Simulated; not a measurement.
# C₂H₈ClGaO: a spread of methods and bases, part 2 of 2

Gaussian basis; the settings change from run to run. The steps go on from the part before.

**7. PBEsol/def2-TZVP**

Options: D4 dispersion.

in.yaml reads:

```yaml
crystal:
  periodic: [false, false, false]
  atoms:
    - {symbol: C, position_ang: [-1.803165, 0.255109, -0.859142]}
    - {symbol: Ga, position_ang: [0.083624, 0.004901, -0.397903]}
    - {symbol: C, position_ang: [1.019910, -1.545793, 0.367174]}
    - {symbol: O, position_ang: [0.356077, 1.440590, 1.223642]}
    - {symbol: Cl, position_ang: [1.440567, 1.313045, -1.597827]}
    - {symbol: H, position_ang: [-2.458056, -0.144980, -0.082148]}
    - {symbol: H, position_ang: [-2.022859, 1.315279, -0.993820]}
    - {symbol: H, position_ang: [-2.033680, -0.258667, -1.795323]}
    - {symbol: H, position_ang: [2.049860, -1.294104, 0.628068]}
    - {symbol: H, position_ang: [0.509062, -1.926593, 1.255316]}
    - {symbol: H, position_ang: [1.056004, -2.357414, -0.363413]}
    - {symbol: H, position_ang: [0.931208, 1.092656, 1.913654]}
    - {symbol: H, position_ang: [0.892047, 2.071172, 0.716623]}
basis:
  gaussian: {orbitals: def2-TZVP}
hamiltonian: {xc: {name: PBEsol}, dispersion: d4}
```

Launch:

```console
$ dft run in.yaml --threads 4 --pin off --events-out ev --progress --plain --max-ram 11315MiB
```

Output:

```text
Functional definition: PBEsol
  name "PBEsol"
  cite "Perdew et al., Phys. Rev. Lett. 100, 136406 (2008) doi:10.1103/PhysRevLett.100.136406"
  cite "Perdew, Burke & Ernzerhof, Phys. Rev. Lett. 77, 3865 (1996) doi:10.1103/PhysRevLett.77.3865"
  parent pbesol
  exchange = pbesol_x
  correlation = pbesol_c
1487 factors; their error is unknown
mean field evaluation 1: about -69041.3061 eV, gradient 1.1e2 eV
mean field evaluation 2: about -69002.8933 eV, gradient 1.7e2 eV
mean field evaluation 4: about -69063.4194 eV, gradient 1.5e1 eV
mean field evaluation 8: about -69063.8743 eV, gradient 2.0e-1 eV
mean field evaluation 16: about -69063.8376 eV, gradient 3.7e-4 eV
mean field -69063.83757757 eV, -2538.0492178252 hartree, gradient 4.8e-5 eV, S^2 0.000000; 0 other end points of the search recorded, 0 dependent functions left out
reference -69063.83762269 eV, -2538.0492194833 hartree; 38, 38 occupied and 188, 188 virtual orbitals, 1487 factors
Total energy: -69063.93886156 eV, -2538.0529399432 hartree
```

It took 2.2 s on 4 threads of Arm Neoverse V2, shared host; peak memory 0.61 GiB.

**8. LC-wPBE/def2-mTZVP**

Set apart from the defaults: charge +1, multiplicity 2, coordinates scaled by 1.25, a point charge of 2.00 e beside it.

in.yaml reads:

```yaml
crystal:
  periodic: [false, false, false]
  atoms:
    - {symbol: C, position_ang: [-2.253957, 0.318886, -1.073927]}
    - {symbol: Ga, position_ang: [0.104531, 0.006127, -0.497379]}
    - {symbol: C, position_ang: [1.274888, -1.932242, 0.458967]}
    - {symbol: O, position_ang: [0.445096, 1.800737, 1.529552]}
    - {symbol: Cl, position_ang: [1.800709, 1.641307, -1.997283]}
    - {symbol: H, position_ang: [-3.072569, -0.181225, -0.102685]}
    - {symbol: H, position_ang: [-2.528574, 1.644099, -1.242275]}
    - {symbol: H, position_ang: [-2.542100, -0.323334, -2.244154]}
    - {symbol: H, position_ang: [2.562324, -1.617630, 0.785085]}
    - {symbol: H, position_ang: [0.636327, -2.408241, 1.569146]}
    - {symbol: H, position_ang: [1.320005, -2.946768, -0.454267]}
    - {symbol: H, position_ang: [1.164010, 1.365819, 2.392067]}
    - {symbol: H, position_ang: [1.115059, 2.588965, 0.895779]}
basis:
  gaussian: {orbitals: def2-mTZVP, point_charges: [{charge: 2.00, position_ang: [5.843, -0.877, -0.049]}]}
total_charge: 1
magnetization: {spin_polarized: true, initial_magnetization: 1}
hamiltonian: {xc: {name: LC-wPBE}}
output: {forces: true}
```

Same command.

Output, shortened:

```text
Functional definition: LC-wPBE
  name "LC-wPBE"
  cite "Vydrov & Scuseria, J. Chem. Phys. 125, 234109 (2006) doi:10.1063/1.2409292"
  cite "Heyd & Scuseria, J. Chem. Phys. 120, 7274 (2004) doi:10.1063/1.1668634"
  cite "Ernzerhof & Perdew, J. Chem. Phys. 109, 3313 (1998) doi:10.1063/1.476928"
  cite "Perdew, Burke & Ernzerhof, Phys. Rev. Lett. 77, 3865 (1996) doi:10.1103/PhysRevLett.77.3865"
  parent pbe
[...]
1476 factors; their error is unknown
508 factors; integrals over basis functions are off by at most 2.1e-5 eV
[...]
mean field -69119.57032710 eV, -2540.0973585934 hartree, gradient 5.1e-5 eV, S^2 0.917804; 2 other end points of the search recorded, 0 dependent functions left out
[...]
reference -69119.57032711 eV, -2540.0973585937 hartree; 38, 37 occupied and 106, 107 virtual orbitals, 1476 factors
Total energy: -69119.57032711 eV, -2540.0973585937 hartree
[...]
Atom 3 at     0.445096     1.800737     1.529552 Å, force     6.097279     0.515232    -0.021917 eV/Å
Atom 4 at     1.800709     1.641307    -1.997283 Å, force    -1.601508    -1.937419     1.878165 eV/Å
Atom 5 at    -3.072569    -0.181225    -0.102685 Å, force     3.342703     1.557635    -2.992386 eV/Å
Atom 6 at    -2.528574     1.644099    -1.242275 Å, force     1.677663    -4.336148     0.759655 eV/Å
Atom 7 at    -2.542100    -0.323334    -2.244154 Å, force     1.644787     1.978278     3.968621 eV/Å
Atom 8 at     2.562324    -1.617630     0.785085 Å, force    -4.433121    -0.592346    -1.138251 eV/Å
Atom 9 at     0.636327    -2.408241     1.569146 Å, force     2.083792     1.989994    -3.862078 eV/Å
Atom 10 at     1.320005    -2.946768    -0.454267 Å, force    -0.371359     3.768591     2.930760 eV/Å
Atom 11 at     1.164010     1.365819     2.392067 Å, force    -3.362072     2.453686    -4.173844 eV/Å
Atom 12 at     1.115059     2.588965     0.895779 Å, force    -2.971466    -3.640363     3.259080 eV/Å
Dipole moment:    -1.877206    -0.827887     0.847884 e Å
```

It took 7 s on 4 threads of Arm Neoverse V2, shared host; peak memory 0.61 GiB.

Largest force 6.119 eV/Å, ⟨S²⟩ 0.918. The spin excess of 0.17 shows a contaminated determinant.

**9. LC-wPBE/aug-cc-pVTZ**

Set apart from the defaults: coordinates scaled by 1.05, finite nuclei.

in.yaml reads:

```yaml
crystal:
  periodic: [false, false, false]
  atoms:
    - {symbol: C, position_ang: [-1.893324, 0.267864, -0.902099]}
    - {symbol: Ga, position_ang: [0.087806, 0.005146, -0.417799]}
    - {symbol: C, position_ang: [1.070906, -1.623083, 0.385533]}
    - {symbol: O, position_ang: [0.373881, 1.512619, 1.284824]}
    - {symbol: Cl, position_ang: [1.512596, 1.378698, -1.677718]}
    - {symbol: H, position_ang: [-2.580958, -0.152229, -0.086256]}
    - {symbol: H, position_ang: [-2.124002, 1.381043, -1.043511]}
    - {symbol: H, position_ang: [-2.135364, -0.271600, -1.885089]}
    - {symbol: H, position_ang: [2.152353, -1.358809, 0.659471]}
    - {symbol: H, position_ang: [0.534515, -2.022923, 1.318082]}
    - {symbol: H, position_ang: [1.108804, -2.475285, -0.381584]}
    - {symbol: H, position_ang: [0.977768, 1.147288, 2.009336]}
    - {symbol: H, position_ang: [0.936650, 2.174730, 0.752455]}
basis:
  gaussian: {orbitals: aug-cc-pVTZ, nuclear_model: gaussian}
hamiltonian: {xc: {name: LC-wPBE}}
```

The command is unchanged.

Output, shortened:

```text
Functional definition: LC-wPBE
  name "LC-wPBE"
  cite "Vydrov & Scuseria, J. Chem. Phys. 125, 234109 (2006) doi:10.1063/1.2409292"
  cite "Heyd & Scuseria, J. Chem. Phys. 120, 7274 (2004) doi:10.1063/1.1668634"
  cite "Ernzerhof & Perdew, J. Chem. Phys. 109, 3313 (1998) doi:10.1063/1.476928"
  cite "Perdew, Burke & Ernzerhof, Phys. Rev. Lett. 77, 3865 (1996) doi:10.1103/PhysRevLett.77.3865"
  parent pbe
[...]
1906 factors; their error is unknown
939 factors; integrals over basis functions are off by at most 2.6e-5 eV
[...]
mean field -69144.75736564 eV, -2541.0229651876 hartree, gradient 6.4e-5 eV, S^2 0.000000; 0 other end points of the search recorded, 0 dependent functions left out
reference -69144.75736566 eV, -2541.0229651880 hartree; 38, 38 occupied and 393, 393 virtual orbitals, 1906 factors
Total energy: -69144.75736566 eV, -2541.0229651880 hartree
```

Wall time 9.5 s (4 threads of Arm Neoverse V2, shared host); peak memory 1.8 GiB.

**10. CCSD(T)/def2-mTZVP**

This run has correlated electrons set to all, the search for lower states set to full.

in.yaml reads:

```yaml
crystal:
  periodic: [false, false, false]
  atoms:
    - {symbol: C, position_ang: [-1.803165, 0.255109, -0.859142]}
    - {symbol: Ga, position_ang: [0.083624, 0.004901, -0.397903]}
    - {symbol: C, position_ang: [1.019910, -1.545793, 0.367174]}
    - {symbol: O, position_ang: [0.356077, 1.440590, 1.223642]}
    - {symbol: Cl, position_ang: [1.440567, 1.313045, -1.597827]}
    - {symbol: H, position_ang: [-2.458056, -0.144980, -0.082148]}
    - {symbol: H, position_ang: [-2.022859, 1.315279, -0.993820]}
    - {symbol: H, position_ang: [-2.033680, -0.258667, -1.795323]}
    - {symbol: H, position_ang: [2.049860, -1.294104, 0.628068]}
    - {symbol: H, position_ang: [0.509062, -1.926593, 1.255316]}
    - {symbol: H, position_ang: [1.056004, -2.357414, -0.363413]}
    - {symbol: H, position_ang: [0.931208, 1.092656, 1.913654]}
    - {symbol: H, position_ang: [0.892047, 2.071172, 0.716623]}
basis:
  gaussian: {orbitals: def2-mTZVP}
hamiltonian: {xc: {name: HF}}
correlation: {method: ccsd_t, electrons: all}
scf: {lower_state_search: full}
```

The command is unchanged.

Output, shortened:

```text
Functional definition: HF
  name "HF"
  cite "Fock, Z. Phys. 61, 126 (1930) doi:10.1007/BF01340294"
  parent pbe
[...]
1366 factors; integrals over basis functions are off by at most 1.1e-3 eV
[...]
mean field -69066.39418196 eV, -2538.1431713036 hartree, gradient 6.0e-6 eV, S^2 0.000000; 0 other end points of the search recorded, 0 dependent functions left out
reference -69066.39418196 eV, -2538.1431713036 hartree; 38, 38 occupied and 106, 106 virtual orbitals, 1366 factors
second order -28.29236620 eV of doubles, -0.00000000 eV of singles
cycle   1  -27.87978232 eV  change    4.1e-1 eV  update   1.2e-1
[...]
cycle   8  -28.89222300 eV  change    5.6e-5 eV  update   4.1e-5
perturbative correction -0.81043627 eV, -0.0297829836 hartree
Total energy: -69096.09684123 eV, -2539.2347238986 hartree
```

It took 2.1 min on 4 threads of Arm Neoverse V2, shared host; peak memory 2.1 GiB.

T1 0.009.

**11. All runs side by side**

```
                level  charge  multiplicity              geometry  functions  energy (eV)     time
       r2SCANh/STO-3G       0             1               relaxed         50   -68348.436    1.6 s
        PBE0/def2-SVP       0             1               relaxed        132   -69125.172    3.6 s
PBE-QIDH/x2c-TZVPPall       0             1               relaxed        295   -69686.548    8.5 s
 PBE0-DH/x2c-TZVPPall      -1             2                shaken        295   -69677.797     58 s
       revPBE0/6-31G*       0             1                scaled        115   -69136.132      2 s
     PBEsol/def2-TZVP       0             1               relaxed        226   -69063.939    2.2 s
   LC-wPBE/def2-mTZVP       1             2  scaled, point charge        144   -69119.570      7 s
  LC-wPBE/aug-cc-pVTZ       0             1                scaled        431   -69144.757    9.5 s
   CCSD(T)/def2-mTZVP       0             1               relaxed        144   -69096.097  2.1 min
```

**12. Outcome**

The summary covers parts 1 to 2.

| quantity | value |
| --- | --- |
| runs | 9 |
| quickest | r2SCANh/STO-3G, 1.6 s |
| slowest | CCSD(T)/def2-mTZVP, 2.1 min |
| spread of total energies, same state and geometry | 1338.1 eV |
| dipole, same state and geometry | 3.57 to 4.67 D |

**Reading.** Run time spans a factor of 78, from r2SCANh/STO-3G to CCSD(T)/def2-mTZVP. The jobs differ in tasks and options as well as level. The totals spread over 1338 eV; they can't be compared across methods or bases. Some of these runs are scalar-relativistic and others not, which shifts the totals of all-electron atoms past neon by several eV an atom and more; core potentials, where a basis has them, take the core out of the total altogether. At the PBE0-D4/def2-TZVP geometry and in the same state, the sound runs without point charges leave forces up to 4.46 eV/Å (r2SCANh/STO-3G).
